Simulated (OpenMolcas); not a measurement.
# Sm²⁺ among point charges: CASSCF levels and susceptibility, part 2 of 2

Aim: the splitting of the states of Sm²⁺ in the field of 2 point charges, its lowest levels with spin-orbit coupling and its magnetic susceptibility.

OpenMolcas 26.06; ANO-RCC-VDZP, DKH2, active space 6 electrons in 7 orbitals (4f), orbitals: highest spin of each parity. Surroundings: 2 point charges of -2 e arranged as a linear pair (D∞h), 2.82 Å from the ion. The steps go on from the part before.

## (7) State interaction with spin-orbit coupling

File a.inp:

```
&RASSI
NrOfJobIphs=3 7 84 78
1 2 3 4 5 6 7
1 2 3 4 5 6 7 8 9 10 11 12 13 14 15 16 17 18 19 20 21 22 23 24 25 26 27
28 29 30 31 32 33 34 35 36 37 38 39 40 41 42 43 44 45 46 47 48 49 50 51
52 53 54 55 56 57 58 59 60 61 62 63 64 65 66 67 68 69 70 71 72 73 74 75
76 77 78 79 80 81 82 83 84
1 2 3 4 5 6 7 8 9 10 11 12 13 14 15 16 17 18 19 20 21 22 23 24 25 26 27
28 29 30 31 32 33 34 35 36 37 38 39 40 41 42 43 44 45 46 47 48 49 50 51
52 53 54 55 56 57 58 59 60 61 62 63 64 65 66 67 68 69 70 71 72 73 74 75
76 77 78
IphNames
JOB001
JOB002
JOB003
EJob
SpinOrbit
DIPRint=1.0
SOCoupling=1000.0
Subsets=2
Property=9
'ANGMOM' 1 'ANGMOM' 2 'ANGMOM' 3 'MLTPL  1' 1 'MLTPL  1' 2 'MLTPL  1' 3
'AMFI' 1 'AMFI' 2 'AMFI' 3
SOProperty=3
'ANGMOM' 1 'ANGMOM' 2 'ANGMOM' 3
```

Output:

```text
SPIN-FREE ENERGIES:
  (Shifted by EMIN (a.u.) =     -10419.3927328606)

 SF State       Relative EMIN(au)   Rel lowest level(eV)    D:o, cm**(-1)      L_eff

     1             0.0000000000        0.0000000000              0.0000         3.0
     2             0.0018564058        0.0505153748            407.4340         3.0
     3             0.0018564058        0.0505153748            407.4340         3.0
     4             0.0062461581        0.1699666210           1370.8732         3.0
     5             0.0062461581        0.1699666210           1370.8732         3.0
     6             0.0120582031        0.3281204217           2646.4697         3.0
     7             0.0120582031        0.3281204217           2646.4697         3.0
     8             0.1032143585        2.8086057747          22652.9333         2.0
     9             0.1035294800        2.8171806671          22722.0945         2.0
    10             0.1035294800        2.8171806671          22722.0945         2.0
    11             0.1053728574        2.8673415217          23126.6690         2.0
    12             0.1053728574        2.8673415217          23126.6690         2.0
    13             0.1175203160        3.1978907091          25792.7280         8.0
    14             0.1175203160        3.1978907091          25792.7280         8.0
    15             0.1176927936        3.2025840649          25830.5825         8.0
    16             0.1176927936        3.2025840649          25830.5825         8.0
    17             0.1177212730        3.2033590295          25836.8330         8.0
    18             0.1177212730        3.2033590295          25836.8330         8.0
    19             0.1181708565        3.2155928182          25935.5052         8.0
    20             0.1181708565        3.2155928182          25935.5052         8.0
    21             0.1183467261        3.2203784752          25974.1041         8.0
    22             0.1183467261        3.2203784752          25974.1041         8.0
    23             0.1187302005        3.2308133437          26058.2670         8.0
    24             0.1187302005        3.2308133437          26058.2670         8.0
    25             0.1192588963        3.2451998902          26174.3023         8.0
    26             0.1192588963        3.2451998902          26174.3023         8.0
    27             0.1196348149        3.2554291575          26256.8069         8.0
    28             0.1196348149        3.2554291575          26256.8069         8.0
    29             0.1197714566        3.2591473670          26286.7963         8.0
    30             0.1216106980        3.3091956742          26690.4631         4.0
    31             0.1218521226        3.3157651737          26743.4497         4.0
    32             0.1218521226        3.3157651737          26743.4497         4.0
    33             0.1228111466        3.3418615445          26953.9311         4.0
    34             0.1228111466        3.3418615445          26953.9311         4.0
    35             0.1245751572        3.3898627186          27341.0867         4.0
    36             0.1245751572        3.3898627186          27341.0867         4.0
    37             0.1265731355        3.4442304785          27779.5923         4.0
    38             0.1265731355        3.4442304785          27779.5923         4.0
    39             0.1406884089        3.8283266341          30877.5367         5.0
    40             0.1409827440        3.8363358998          30942.1358         5.0
Eigenvalues of complex Hamiltonian:
   -----------------------------------
  (Shifted by EMIN (a.u.) =     -10419.3927328606)

 SO State       Relative EMIN(au)   Rel lowest level(eV)    D:o, cm**(-1)     J-value

     1            -0.0111262919        0.0000000000              0.0000         1.0
     2            -0.0104906422        0.0172969092            139.5090         1.1
     3            -0.0104906422        0.0172969094            139.5090         1.1
     4            -0.0085238752        0.0708153646            571.1644         1.4
     5            -0.0085238752        0.0708153646            571.1644         1.4
     6            -0.0055604952        0.1514530418           1221.5512         2.1
     7            -0.0049817207        0.1672022998           1348.5775         1.9
     8            -0.0049817207        0.1672022998           1348.5775         1.9
     9            -0.0048939348        0.1695910749           1367.8443         2.3
    10            -0.0048939348        0.1695910748           1367.8443         2.3
    11            -0.0028734128        0.2245722810           1811.2976         2.9
    12            -0.0028734128        0.2245722810           1811.2976         2.9
    13            -0.0017932309        0.2539655274           2048.3701         2.6
    14            -0.0008181722        0.2804982265           2262.3708         3.2
    15            -0.0008181722        0.2804982268           2262.3708         3.2
    16             0.0007197017        0.3223459062           2599.8951         2.2
    17             0.0007197017        0.3223459062           2599.8951         2.2
    18             0.0010178594        0.3304591919           2665.3331         3.0
    19             0.0010194685        0.3305029781           2665.6863         3.4
    20             0.0010194685        0.3305029781           2665.6863         3.4
    21             0.0015997524        0.3462933065           2793.0439         4.0
    22             0.0015997524        0.3462933065           2793.0439         4.0
    23             0.0025678945        0.3726377941           3005.5265         4.1
    24             0.0025678945        0.3726377943           3005.5265         4.1
    25             0.0033067858        0.3927440518           3167.6944         3.8
    26             0.0053964517        0.4496067565           3626.3230         4.9
    27             0.0053964517        0.4496067568           3626.3231         4.9
    28             0.0056042645        0.4552616305           3671.9327         4.6
    29             0.0059530559        0.4647527282           3748.4835         4.6
    30             0.0059530559        0.4647527282           3748.4835         4.6
    31             0.0067405369        0.4861811788           3921.3157         4.2
    32             0.0067405369        0.4861811788           3921.3157         4.2
    33             0.0072583563        0.5002717627           4034.9639         5.8
    34             0.0075430717        0.5080192627           4097.4517         3.5
    35             0.0075430717        0.5080192627           4097.4517         3.5
    36             0.0083041608        0.5287295531           4264.4914         2.3
    37             0.0083041608        0.5287295531           4264.4914         2.3
    38             0.0086384806        0.5378268576           4337.8662         5.2
    39             0.0086384806        0.5378268579           4337.8662         5.2
    40             0.0105820000        0.5907127145           4764.4194         5.0
    41             0.0105820000        0.5907127145           4764.4194         5.0
Weights of the five most important spin-orbit-free states for each spin-orbit state.

 SO State  Total energy (au)           Spin-free states, spin, and weights
 -------------------------------------------------------------------------------------------------------
    1        -0.011126       1 3.0  0.3856    2 3.0  0.2313    3 3.0  0.2313    5 3.0  0.0544    4 3.0  0.0544
    2        -0.010491       1 3.0  0.4008    2 3.0  0.3438    3 3.0  0.1248    4 3.0  0.0484    5 3.0  0.0484
    3        -0.010491       1 3.0  0.4008    3 3.0  0.3438    2 3.0  0.1248    5 3.0  0.0484    4 3.0  0.0484
    4        -0.008524       1 3.0  0.4566    2 3.0  0.2351    3 3.0  0.2351    4 3.0  0.0390    8 2.0  0.0093
    5        -0.008524       1 3.0  0.4566    3 3.0  0.2351    2 3.0  0.2351    5 3.0  0.0390    8 2.0  0.0093
    6        -0.005560       3 3.0  0.2256    2 3.0  0.2256    5 3.0  0.2161    4 3.0  0.2161    6 3.0  0.0451
    7        -0.004982       1 3.0  0.5558    2 3.0  0.1772    3 3.0  0.1772    4 3.0  0.0349    5 3.0  0.0349
    8        -0.004982       1 3.0  0.5558    2 3.0  0.1772    3 3.0  0.1772    5 3.0  0.0349    4 3.0  0.0349
    9        -0.004894       2 3.0  0.3793    5 3.0  0.2169    4 3.0  0.2169    3 3.0  0.1331    7 3.0  0.0152
   10        -0.004894       3 3.0  0.3793    4 3.0  0.2169    5 3.0  0.2169    2 3.0  0.1331    6 3.0  0.0152
   11        -0.002873       2 3.0  0.3811    3 3.0  0.3811    5 3.0  0.0998    4 3.0  0.0928    6 3.0  0.0140
   12        -0.002873       2 3.0  0.3811    3 3.0  0.3811    4 3.0  0.0998    5 3.0  0.0928    7 3.0  0.0140
```

Time for these steps: 80 s (1 thread of Arm Neoverse V2, shared host).

States without spin-orbit coupling:

| state | degeneracy | E (cm-1) | free-ion L (%) |
| --- | --- | --- | --- |
| 7Sigma | 1 | 0 | F (100) |
| 7Pi | 2 | 407 | F (100) |
| 7Delta | 2 | 1371 | F (100) |
| 7Phi | 2 | 2646 | F (100) |
| 5Sigma | 1 | 22653 | D (99) |
| 5Pi | 2 | 22722 | D (99) |
| 5Delta | 2 | 23127 | D (100) |
| 5I | 2 | 25793 | L (99) |
| 5K | 2 | 25831 | L (99) |
| 5H | 2 | 25837 | L (99) |
| 5Gamma | 2 | 25936 | L (99) |
| 5L | 2 | 25974 | L (100) |
| 5Phi | 2 | 26058 | L (99) |
| 5Delta | 2 | 26174 | L (99) |
| 5Pi | 2 | 26257 | L (99) |
| 5Sigma | 1 | 26287 | L (99) |
| 5Sigma | 1 | 26690 | G (99) |
| 5Pi | 2 | 26743 | G (99) |
| 5Delta | 2 | 26954 | G (98) |
| 5Phi | 2 | 27341 | G (98) |
| 5Gamma | 2 | 27780 | G (99) |
| 5Sigma | 1 | 30878 | H (97) |
| 5Pi | 2 | 30942 | H (97) |
| 5Delta | 2 | 31099 | H (97) |

With spin-orbit coupling:

```
E (cm-1)  Degeneracy  2S+1     J  abs mJ (%)                g
     0.0           1     7  1.02     0 (100)                 
   139.5           2     7  1.39     1 (100)   0.00 0.00 4.03
   571.2           2     7  2.26     2 (100)   0.00 0.00 7.74
    1222           1     7  2.06     0 (100)                 
    1349           2     7  3.35     3 (100)  0.00 0.00 10.95
    1368           2     7  2.48     1 (100)   0.00 0.00 4.14
    1811           2     7  3.41     2 (100)   0.00 0.00 7.47
    2048           1     7  2.58     0 (100)                 
    2262           2     7  3.32     1 (100)   0.00 0.00 3.93
    2600           2     7  4.35     4 (100)  0.00 0.00 13.50
    2665           1     7  3.00     0 (100)                 
    2666           2     7  4.39     3 (100)   0.00 0.00 9.91
    2793           2     7  4.41     2 (100)   0.00 0.00 6.65
    3006           2     7  4.17     1 (100)   0.00 0.00 3.52
    3168           1     7  3.75     0 (100)                 
    3626           2     7  5.04     1 (100)   0.00 0.00 2.26
    3672           1     7  4.59     0 (100)                 
    3748           2     7  5.02     2 (100)   0.00 0.00 4.90
    3921           2     7  5.06     3 (100)   0.00 0.00 8.36
    4035           1     7  5.75     0 (100)                 
    4097           2     7  5.13     4 (100)  0.00 0.00 12.03
    4264           2     7  5.22     5 (100)  0.00 0.00 15.78
    4338           2     7  5.33     1 (100)   0.00 0.00 0.10
    4764           2     7  5.31     2 (100)   0.00 0.00 3.21
```

The table of states holds 24 of 91 computed; the rest, higher up, is left out. Principal g values are given for doublets only; a zero marks a field direction without first-order Zeeman splitting.

Powder χT (cm³ K/mol): 0.03 at 2 K, 0.08 at 5 K, 0.17 at 10 K, 0.34 at 20 K, 0.82 at 50 K, 1.31 at 100 K, 1.53 at 150 K, 1.66 at 200 K, 1.76 at 250 K, 1.84 at 300 K.

Orbitals of the lowest block (energies include the constant potential of the surroundings):

| shell | space | energy (hartree) | mean occupation | ⟨r²⟩ (bohr²) |
| --- | --- | --- | --- | --- |
| 1s | inactive | -1727.2895 | 2.000 | 0.000671 |
| 2s | inactive | -286.3948 | 2.000 | 0.0110 |
| 2p | inactive | -255.7380 | 6.000 | 0.00886 |
| 3s | inactive | -64.3077 | 2.000 | 0.0737 |
| 3p | inactive | -54.4598 | 6.000 | 0.0737 |
| 3d | inactive | -40.8818 | 10.000 | 0.0625 |
| 4s | inactive | -13.3393 | 2.000 | 0.379 |
| 4p | inactive | -9.9952 | 6.000 | 0.427 |
| 4d | inactive | -5.1368 | 10.000 | 0.526 |
| 4f | RAS2 |  | 6.000 | 1.10 |
| 5s | inactive | -1.6782 | 2.000 | 2.34 |
| 5p | inactive | -0.7860 | 6.000 | 3.17 |

## (8) Results

What follows sums up all 2 parts.

```
                                            quantity                               value
                                              method                              CASSCF
                              spin-free ground state  7Sigma, 1-fold in its orbital part
first state of the same spin within the active space                     7Pi at 407 cm⁻¹
                                        lowest level                              1-fold
                                          next level                          139.5 cm⁻¹
                                         χT at 300 K                      1.84 cm³ K/mol
                           effective moment at 300 K                             3.84 μB
```

**Reading.** The spin-free ground state (7Sigma) comes to 100 % from free-ion F terms and keeps the highest spin of the shell. The quintets, triplets, singlets rest on orbitals optimised for another spin in at least one step, which raises them against the optimised states. Not all states of the active space went into the spin-orbit step. High states of lower spin are left out of the spin-orbit mixing, and CASSCF puts spin-flip levels too high. Point charges carry no covalency, so the field is a model and not that of real ligands.
